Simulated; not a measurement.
# Rh: a relaxation

This session takes Rh and sets out to relax the bulk.

Program: an electronic-structure code. Level of theory: DFT PBE+D3(BJ), scalar-relativistic, plane waves, PAW. These are calculated values, not measurements.

1 further run of the same task is left out (set aside as unsound or not needed).

**The experiment to reproduce.**

From “Strong-coupling superconductivity of SrIr2 and SrRh2: Phonon engineering of metallic Ir and Rh”, 2021, arxiv:2108.03692, for a bulk crystal of Rh: lattice constant a 3.803 Å.

The runs below are set against these values where they give the same quantity.

## 1. The starting structure

Symmetry: Fm-3m, No. 225, cubic system. Conventional cell: a = 3.803 Å, b = 3.803 Å, c = 3.803 Å, α = 90.00°, β = 90.00°, γ = 90.00°. Around Rh (site symmetry m-3m) lie 12 Rh at 2.69 Å.

Structure file:

```
CELL_PARAMETERS angstrom
0.00000 1.90155 1.90155
1.90155 0.00000 1.90155
1.90155 1.90155 0.00000
ATOMIC_POSITIONS crystal
Rh 0.00000 0.00000 0.00000
```

The structure comes from the Crystallography Open Database.

## 2. Quick check of gap, pressure and forces

input.yaml reads:

```yaml
crystal:
  lattice:
    - [0.0, 1.90155, 1.90155]
    - [1.90155, 0.0, 1.90155]
    - [1.90155, 1.90155, 0.0]
  atoms:
    - { symbol: Rh, position: [0.0, 0.0, 0.0] }
basis:
  ecutwfc: 420
kpoints:
  mp_grid: { grid: [8, 8, 8] }
hamiltonian:
  xc: pbe
  dispersion: d3bj
scf:
  occupations: { method: gaussian, width: 0.1 }
output:
  forces: true
  stress: true
  eigenvalues: true
```

Command:

```console
> dft run input.yaml --threads 4 --pin off --max-ram 12288MiB --backend cpu --events-out ev --progress --plain --runs-dir out
```

The program printed, shortened:

```text
Warning: RAYON_NUM_THREADS=4 ignored (pool sized by the plan → 4); use --threads N
[...]
Pseudopotentials: kind: paw
Pseudopotential: Rh, paw, valence charge 17, recommended cutoff 420 eV (normal), Rh.paw
Functional definition: PBE
[...]
Crystal: 1 atoms, lattice volume = 13.752 Å³
Basis set: ecut = 420 eV, 283 PW (Γ), exchange–correlation on 36×36×36 points (8 copies of the dense FFT grid, shifted against one another)
Bands: 13, of which v1, the nominal top of the filled ones, is band 9 counted from 1 (8 counted from 0)
Symmetry: 48 space group operations
Space group: Fm-3m (ITA 225), of the structure as read, at distance tolerance 2.4e-5 Å
k-points: 29 of 512
[...]
SCF iter   1: F=—  HF=-6403.503656 eV  |F-HF|=—  |Δ(HF+E_count)|=         —  Δρ=7.35e-3  dr2=2.36e-3  ethr=1.77e-3  ⟨swp⟩=4.9  Hψ=2038  notcnv=0
[...]
SCF iter   6: F=-6403.503484 eV  HF=-6403.503484 eV  |F-HF|=2.78e-10  |Δ(HF+E_count)|=   1.29e-7  Δρ=1.63e-5  dr2=6.12e-9  ethr=5.88e-10  ⟨swp⟩=5.5  Hψ=1837  notcnv=0
[...]
SCF converged after 6 iterations
Free energy (F): -6403.503484 eV
[...]
E sigma→0 (E₀):  -6403.498689 eV
Entropy (-TS):   -0.009590 eV (-9.590 meV/atom)
Fermi energy:    22.424691 eV
[...]
--- Forces (eV/Å), atoms counted from 1 ---
  atom   1  Rh    -0.00000000     0.00000000    -0.00000000
[...]
--- Stress (GPa, compression-positive) ---
       -1.286025       0.000000       0.000000
       -0.000000      -1.286025      -0.000000
        0.000000       0.000000      -1.286025
  P = ⅓ Tr σ = -1.2860 GPa (-12.860 kbar)
--- Band table (eV; the first three rows and the last of 29) ---
  k-point 0: bands = ["-56.4539", "-23.9252", "-23.9252", "-23.9252", "14.4265", "19.3263", "19.3263", "19.3263", "21.4217", "21.4217", "38.1813", "43.5268", "43.5268"]
[...]
```

It took 0.2 s on 4 threads of Intel Xeon Platinum 8559C (Emerald Rapids), shared host; peak memory 0.33 GiB.

The probe gives pressure -1.3 GPa, largest force 0.00 eV/Å, gap on this mesh none (metal). By this gap the next run takes a mesh of 18×18×18.

## 3. The relaxation

Changes to input.yaml since step 2:

```diff
@@ -10,3 +10,3 @@
 kpoints:
-  mp_grid: { grid: [8, 8, 8] }
+  mp_grid: { grid: [18, 18, 18] }
 hamiltonian:
@@ -20 +20,10 @@
   eigenvalues: true
+  write_density: true
+  write_potential: true
+  elf: true
+  volumetric_format: npy
+relax:
+  adjacent_minimum: "off"
+  f_tol: 0.005
+  max_steps: 80
+  cell: { stress_tol: 0.05 }
```

Command:

```console
> dft run input.yaml --threads 4 --pin off --max-ram 12288MiB --backend cpu --events-out ev --progress --plain --runs-dir out
```

The program printed:

```text
Warning: RAYON_NUM_THREADS=4 ignored (pool sized by the plan → 4); use --threads N
Engine: dft, x86_64-unknown-linux-gnu
[... 3 set-up lines as earlier in the session ...]
  parameter kappa = 0.804
  parameter beta = 0.06672455060314922
  exchange = pbe_x(kappa = kappa, mu = beta*pi^2/3)
  correlation = pbe_c(beta = beta)
Crystal: 1 atoms, lattice volume = 13.752 Å³
Basis set: ecut = 420 eV, 283 PW (Γ), exchange–correlation on 36×36×36 points (8 copies of the dense FFT grid, shifted against one another)
Bands: 13, of which v1, the nominal top of the filled ones, is band 9 counted from 1 (8 counted from 0)
[... 2 set-up lines as earlier in the session ...]
k-points: 195 of 5832
Non-local potential: Rh, projectors of the file, l = 0: 3, l = 1: 2, l = 2: 2, l = 3: 1
PAW form: soft (Blöchl's): semilocal exchange-correlation on the pseudo side does not see the compensation charge
PAW one-centre angular grid: Rh, 590 points (default); XC on 64 Gauss nodes
Initial density: superposition of atomic densities (neutral atoms: chi_scale 0, normalization atom), corrected by the library's trained network
Initial wavefunctions: pseudopotential atomic-orbital guess
Functional: x = pbe(κ = 0.804, μ = 0.2195149727645171), c = pbe(β = 0.06672455060314922)
SCF iter   1: F=—  HF=-6403.534233 eV  |F-HF|=—  |Δ(HF+E_count)|=         —  Δρ=2.73e-3  dr2=2.55e-4  ethr=1.77e-3  ⟨swp⟩=4.9  Hψ=14045  notcnv=0
preconditioner: auto → none  [metal: Δε(μ)=0.008 eV  Ē_g=14.019 eV  σ=0.100 eV  W_gap=0.05  n_scr=0 (ndim 8)  ℏωp=30.0 eV  f_vac=0.000  D(μ)=1.38/eV (n_scr^D=14)]
SCF iter   2: F=—  HF=-6403.534333 eV  |F-HF|=—  |Δ(HF+E_count)|=   1.00e-4  Δρ=1.41e-3  dr2=5.43e-5  ethr=1.50e-6  ⟨swp⟩=2.8  Hψ=5830  notcnv=0
SCF iter   3: F=—  HF=-6403.534365 eV  |F-HF|=—  |Δ(HF+E_count)|=   3.16e-5  Δρ=6.59e-4  dr2=1.18e-5  ethr=3.19e-7  ⟨swp⟩=2.1  Hψ=3405  notcnv=0
SCF iter   4: F=—  HF=-6403.534378 eV  |F-HF|=—  |Δ(HF+E_count)|=   1.33e-5  Δρ=6.65e-5  dr2=2.41e-7  ethr=6.92e-8  ⟨swp⟩=2.3  Hψ=3635  notcnv=0
iter 5 did not close the SCF: its close was put off for the readings that it lacked (scf_convergence_deferred on its scf_iter line)
SCF iter   5: F=-6403.534378 eV  HF=-6403.534378 eV  |F-HF|=1.68e-9  |Δ(HF+E_count)|=   4.50e-8  Δρ=1.15e-5  dr2=4.84e-9  ethr=1.42e-9  ⟨swp⟩=2.5  Hψ=3759  notcnv=0
SCF iter   6: F=-6403.534378 eV  HF=-6403.534378 eV  |F-HF|=1.02e-10  |Δ(HF+E_count)|=   1.06e-9  Δρ=1.66e-6  dr2=1.86e-10  ethr=2.85e-11  ⟨swp⟩=5.2  Hψ=13394  notcnv=0
SCF 1 converged in 6 iterations: F = -6403.534378 eV  dr2 = 1.86e-10
relax step   1: F+E_penalty+E_count = -6403.53437810 eV  Δ(F+E_penalty+E_count) = +0.000e0 eV  max|allowed force component| = 0.000e0 eV/Å  Δτ_max = 0.0000 Å  P = -2.124 GPa  Ω = 13.752 Å³  (6 SCF iters, dr2 threshold 1.00e-7 eV, accepted)
Crystal: 1 atoms, lattice volume = 13.561 Å³
Initial density: handed on by an earlier stage of this run
Initial wavefunctions: those handed on with the density
iter 1 solved again at ethr=1.18e-6 eV; its pass at ethr=3.10e-3 eV (dr2=2.01e-4 eV) is discarded
SCF iter   1: F=—  HF=-6403.534788 eV  |F-HF|=—  |Δ(HF+E_count)|=         —  Δρ=1.30e-3  dr2=1.98e-4  ethr=1.18e-6  ⟨swp⟩=2.0  Hψ=17034  notcnv=0
preconditioner: auto → none  [metal: Δε(μ)=0.011 eV  Ē_g=14.168 eV  σ=0.100 eV  W_gap=0.06  n_scr=0 (ndim 8)  ℏωp=30.3 eV  f_vac=0.000  D(μ)=1.34/eV (n_scr^D=14)]
SCF iter   2: F=—  HF=-6403.534749 eV  |F-HF|=—  |Δ(HF+E_count)|=   3.84e-5  Δρ=6.26e-4  dr2=2.15e-5  ethr=1.17e-6  ⟨swp⟩=2.2  Hψ=3550  notcnv=0
SCF iter   3: F=—  HF=-6403.534746 eV  |F-HF|=—  |Δ(HF+E_count)|=   3.11e-6  Δρ=2.67e-4  dr2=3.09e-6  ethr=1.26e-7  ⟨swp⟩=2.7  Hψ=4007  notcnv=0
SCF iter   4: F=-6403.534747 eV  HF=-6403.534747 eV  |F-HF|=2.15e-8  |Δ(HF+E_count)|=   9.95e-7  Δρ=2.81e-5  dr2=2.54e-8  ethr=5.88e-10  ⟨swp⟩=6.1  Hψ=13547  notcnv=0
SCF 2 converged in 4 iterations: F = -6403.534747 eV  dr2 = 2.54e-8
relax step   2: F+E_penalty+E_count = -6403.53474719 eV  Δ(F+E_penalty+E_count) = -3.691e-4 eV  max|allowed force component| = 0.000e0 eV/Å  Δτ_max = 0.0000 Å  P = +1.791 GPa  Ω = 13.561 Å³  energy of the carried Pulay correction = +1.380e-4 eV  (4 SCF iters, dr2 threshold 1.00e-7 eV, accepted)
Crystal: 1 atoms, lattice volume = 13.648 Å³
iter 1 solved again at ethr=2.14e-7 eV; its pass at ethr=3.10e-3 eV (dr2=3.64e-5 eV) is discarded
SCF iter   1: F=—  HF=-6403.535165 eV  |F-HF|=—  |Δ(HF+E_count)|=         —  Δρ=5.76e-4  dr2=4.04e-5  ethr=2.14e-7  ⟨swp⟩=2.0  Hψ=16417  notcnv=0
preconditioner: auto → none  [metal: Δε(μ)=0.010 eV  Ē_g=14.102 eV  σ=0.100 eV  W_gap=0.06  n_scr=0 (ndim 8)  ℏωp=30.2 eV  f_vac=0.000  D(μ)=1.36/eV (n_scr^D=14)]
SCF iter   2: F=—  HF=-6403.535158 eV  |F-HF|=—  |Δ(HF+E_count)|=   6.87e-6  Δρ=2.76e-4  dr2=4.36e-6  ethr=2.14e-7  ⟨swp⟩=2.3  Hψ=3689  notcnv=0
SCF iter   3: F=—  HF=-6403.535157 eV  |F-HF|=—  |Δ(HF+E_count)|=   7.75e-7  Δρ=1.15e-4  dr2=5.88e-7  ethr=2.56e-8  ⟨swp⟩=2.7  Hψ=3966  notcnv=0
SCF iter   4: F=-6403.535157 eV  HF=-6403.535157 eV  |F-HF|=3.46e-9  |Δ(HF+E_count)|=   1.70e-7  Δρ=1.10e-5  dr2=3.88e-9  ethr=5.88e-10  ⟨swp⟩=7.4  Hψ=13531  notcnv=0
SCF 3 converged in 4 iterations: F = -6403.535157 eV  dr2 = 3.88e-9
relax step   3: F+E_penalty+E_count = -6403.53515726 eV  Δ(F+E_penalty+E_count) = -4.101e-4 eV  max|allowed force component| = 0.000e0 eV/Å  Δτ_max = 0.0000 Å  P = -0.028 GPa  Ω = 13.648 Å³  energy of the carried Pulay correction = +7.507e-5 eV  (4 SCF iters, dr2 threshold 1.00e-7 eV, accepted)
Initial wavefunctions: pseudopotential atomic-orbital guess (no wavefunctions were taken with the density)
iter 1 solved again at ethr=1.48e-8 eV; its pass at ethr=3.10e-3 eV (dr2=2.52e-6 eV) is discarded
SCF iter   1: F=—  HF=-6403.535090 eV  |F-HF|=—  |Δ(HF+E_count)|=         —  Δρ=2.41e-5  dr2=1.12e-8  ethr=1.48e-8  ⟨swp⟩=3.0  Hψ=20988  notcnv=0
preconditioner: auto → none  [metal: Δε(μ)=0.010 eV  Ē_g=14.101 eV  σ=0.100 eV  W_gap=0.06  n_scr=0 (ndim 8)  ℏωp=30.2 eV  f_vac=0.000  D(μ)=1.36/eV (n_scr^D=14)]
SCF iter   2: F=—  HF=-6403.535091 eV  |F-HF|=—  |Δ(HF+E_count)|=   1.21e-6  Δρ=1.20e-5  dr2=2.78e-9  ethr=6.61e-11  ⟨swp⟩=2.3  Hψ=4067  notcnv=0
SCF iter   3: F=—  HF=-6403.535091 eV  |F-HF|=—  |Δ(HF+E_count)|=   4.04e-9  Δρ=3.21e-6  dr2=1.09e-9  ethr=1.64e-11  ⟨swp⟩=2.2  Hψ=3555  notcnv=0
SCF iter   4: F=—  HF=-6403.535091 eV  |F-HF|=—  |Δ(HF+E_count)|=  1.96e-10  Δρ=5.72e-7  dr2=1.27e-11  ethr=6.42e-12  ⟨swp⟩=2.7  Hψ=4014  notcnv=0
SCF iter   5: F=-6403.535091 eV  HF=-6403.535091 eV  |F-HF|=0.00e0  |Δ(HF+E_count)|=  9.09e-13  Δρ=5.86e-8  dr2=2.75e-13  ethr=1.00e-12  ⟨swp⟩=4.3  Hψ=8439  notcnv=0
SCF 4 converged in 5 iterations: F = -6403.535091 eV  dr2 = 2.75e-13
relax step   4: F+E_penalty+E_count = -6403.53509130 eV  Δ(F+E_penalty+E_count) = +6.597e-5 eV  max|allowed force component| = 0.000e0 eV/Å  Δτ_max = 0.0000 Å  P = -0.027 GPa  Ω = 13.648 Å³  stress off target by 2.68e-2 GPa  SCF on the basis re-selected at this cell (its energy is not comparable with the rows above)  (5 SCF iters)
basis re-selected at this cell: Δ(F+E_penalty+E_count) = +6.597e-5 eV, ΔP = +0.002 GPa vs the last step (what re-selecting the basis moved, of the pressure what is left beyond the Pulay correction that the steps carried, after the strain that the cell walked since its last selection, with what the two solves' SCF thresholds leave and, on support functions, any second-order correction that the steps lacked; it is no measure of the basis error at this ecutwfc). This SCF's stress stands 2.68e-2 GPa from its target on what of the cell is left free (relax.cell.stress_tol is 5.00e-2 GPa) and its largest allowed force component is 0.00e0 eV/Å (relax.f_tol is 5.00e-3 eV/Å): within both
SCF converged after 5 iterations
Free energy (F): -6403.535091 eV
Harris-Foulkes:  -6403.535091 eV  (|F-HF|=0.00e0)
Internal energy: -6403.528287 eV  (E = F + TS)
E sigma→0 (E₀):  -6403.531689 eV
Entropy (-TS):   -0.006804 eV (-6.804 meV/atom)
Fermi energy:    22.611659 eV
--- Per-component energies (eV) ---
  E_band       = -82.103368
  E_kinetic    = 573.788786
  E_local      = -1554.157427  (includes V_loc(G=0)·N_el)
  E_nonlocal   = 354.486552
  E_hartree    = 546.866200
  E_xc         = -222.162871
  E_vxc        = -278.933309  (∫ρ·V_xc dr)
  E_paw        = -3586.872765  (= ΣΔE_a)
  E_vpaw       = -271.021229  (= ΣTr[D̂ρ^β])
  E_aug_tail   = 0.000837  (compensation charges beyond the density's cutoff)
  E_ewald      = -2514.825111
  E_disp       = -0.652487  (pairwise vdW)
  E_smearing   = -0.006804  (= −TS)
  E_closure    = -0.000000  (closes the sum)
  Σ components = -6403.535091   (vs F -6403.535091, Δ=0.00e0)
--- Forces (eV/Å), atoms counted from 1 ---
  atom   1  Rh     0.00000000     0.00000000    -0.00000000
  max |Σ_I F_I| component: 3.29e-32 eV/Å
--- Stress (GPa, compression-positive) ---
       -0.026818      -0.000000      -0.000000
       -0.000000      -0.026818       0.000000
       -0.000000      -0.000000      -0.026818
  P = ⅓ Tr σ = -0.0268 GPa (-0.268 kbar)
--- Band table (eV; the first three rows and the last of 195) ---
  k-point 0: bands = ["-56.3022", "-23.7603", "-23.7603", "-23.7603", "14.5877", "19.4867", "19.4867", "19.4867", "21.5969", "21.5969", "38.4003", "43.7728", "43.7728"]
  k-point 1: bands = ["-56.2987", "-23.7838", "-23.7635", "-23.7635", "14.7132", "19.4307", "19.5363", "19.5363", "21.5690", "21.5690", "38.5813", "43.1179", "43.9566"]
  k-point 2: bands = ["-56.2886", "-23.8511", "-23.7726", "-23.7726", "15.0734", "19.2907", "19.6659", "19.6659", "21.5091", "21.5091", "39.0674", "41.7271", "44.4863"]
  k-point 194: bands = ["-56.1468", "-24.2927", "-24.2176", "-24.0442", "17.4678", "18.3162", "19.2472", "21.4529", "23.6078", "31.5164", "33.0053", "33.9314", "35.3345"]
--- Relaxed structure (3 steps of the walk, 3 accepted, 1 SCFs on fresh bases) ---
  F+E_penalty+E_count = -6403.53509130 eV   max|allowed force component| = 0.000e0 eV/Å   (the final SCF, on the basis selected at the relaxed cell)
  cell:  # Å, volume = 13.6475 Å³
    - [-1.628130594886169e-34, 1.8967414645184772, 1.8967414645184772]
    - [1.8967414645184772, -3.5667604230269127e-34, 1.8967414645184772]
    - [1.8967414645184772, 1.8967414645184772, -8.638247899518304e-35]
  atoms:
    - { symbol: Rh, position: [0.0, 0.0, 0.0] }
```

Wall time 1.7 s (4 threads of Intel Xeon Platinum 8559C (Emerald Rapids), shared host); peak memory 0.39 GiB.

Relaxation path:

```csv
step,E - E(step 1) (eV/cell),largest force component (eV/Å),pressure (GPa),volume (Å³)
1,0.0000,0.0000,-2.12,13.75
2,-0.0004,0.0000,1.79,13.56
3,-0.0008,0.0000,-0.03,13.65
4,-0.0007,0.0000,-0.03,13.65
```

Step 1 is the start. Step 4 repeats the geometry before it on a plane-wave basis chosen anew for that cell, so its energy need not be comparable with the rows above.

Lengths and angles in the start's conventional setting:

|  | before | after | change |
| --- | --- | --- | --- |
| a (Å) | 3.803 | 3.793 | -0.3 % |
| b (Å) | 3.803 | 3.793 | -0.3 % |
| c (Å) | 3.803 | 3.793 | -0.3 % |
| volume (Å³/atom) | 13.75 | 13.65 | -0.8 % |
| shortest distance (Å) | 2.689 | 2.682 | -0.3 % |
| space group (0.01 Å) | Fm-3m | Fm-3m | same |

Forces and stress were held to the start's 48 operations: a distortion of lower symmetry was not tested.

The maps below are laid out on this run's own conventional cell (a, b, c = 3.793, 3.793, 3.793 Å).

Density in a lattice plane of the grid's cell (edges 3.79 and 3.79 Å, at 0.000 of the third edge), which holds Rh.

Ten even steps from ' ' (0.16 e/Å³) to '@' (15.12 e/Å³):
```
%%%%**==::..                          ..::==**%%
**++==--..                              ..--==++
----::..                                  ..::--
......                                      ....
                                                
                    ..........                  
                  ..::------::..                
                ..--==++**++==--..              
              ..::==**%%%%%%**==::..            
              ..--++##@@@@@@##++--..            
              ..::==**%%%%%%**==::..            
                ..--==++**++==--..              
                  ..::------::..                
                    ..........                  
                                                
......                                      ....
----::..                                  ..::--
**++==--..                              ..--==++
%%%%**==::..                          ..::==**%%
@@@@##++--..                          ..--++##@@
```
Columns run along the first of these edges and rows up along the second, over one cell in 24 and 20 even steps from the bottom left corner. Atoms in the plane (fractional): Rh at (0.00, 0.00), Rh at (0.50, 0.50).

ELF in the same plane.

Values, 12 rows by 12 columns:
```
0.77 0.73 0.56 0.27 0.21 0.20 0.19 0.20 0.21 0.27 0.56 0.73
0.65 0.56 0.36 0.24 0.24 0.21 0.20 0.21 0.24 0.24 0.36 0.56
0.33 0.27 0.24 0.27 0.24 0.27 0.33 0.27 0.24 0.27 0.24 0.27
0.20 0.21 0.24 0.24 0.36 0.56 0.65 0.56 0.36 0.24 0.24 0.21
0.19 0.20 0.21 0.27 0.56 0.73 0.77 0.73 0.56 0.27 0.21 0.20
0.18 0.19 0.20 0.33 0.65 0.77 0.77 0.77 0.65 0.33 0.20 0.19
0.19 0.20 0.21 0.27 0.56 0.73 0.77 0.73 0.56 0.27 0.21 0.20
0.20 0.21 0.24 0.24 0.36 0.56 0.65 0.56 0.36 0.24 0.24 0.21
0.33 0.27 0.24 0.27 0.24 0.27 0.33 0.27 0.24 0.27 0.24 0.27
0.65 0.56 0.36 0.24 0.24 0.21 0.20 0.21 0.24 0.24 0.36 0.56
0.77 0.73 0.56 0.27 0.21 0.20 0.19 0.20 0.21 0.27 0.56 0.73
0.77 0.77 0.65 0.33 0.20 0.19 0.18 0.19 0.20 0.33 0.65 0.77
```
Columns run along the first of these edges and rows up along the second, over one cell in 12 and 12 even steps from the bottom left corner. Atoms in the plane (fractional): Rh at (0.00, 0.00), Rh at (0.50, 0.50).

Both are smooth fields of the valence electrons: close to the nuclei they are not physical.

## 4. What came out

| quantity | value |
| --- | --- |
| bulk: relaxed cell (conventional) | a = 3.793 Å, b = 3.793 Å, c = 3.793 Å, α = 90.00°, β = 90.00°, γ = 90.00° |
| bulk: space group (0.01 Å) | Fm-3m (No. 225) |
| bulk: volume | 13.65 Å³/atom |

What this shows: Relaxation lowered the bulk's volume by 0.8 %. The start is a reported cell, which holds thermal expansion that this zero-temperature run lacks. A measured lattice constant a of Rh is 3.803 Å (quoted in “Strong-coupling superconductivity of SrIr2 and SrRh2: Phonon engineering of metallic Ir and Rh”, 2021, arxiv:2108.03692); the calculated 3.793 Å misses it by -0.3 %. That is the cell relaxed with PBE+D3(BJ), without thermal expansion or zero-point motion.
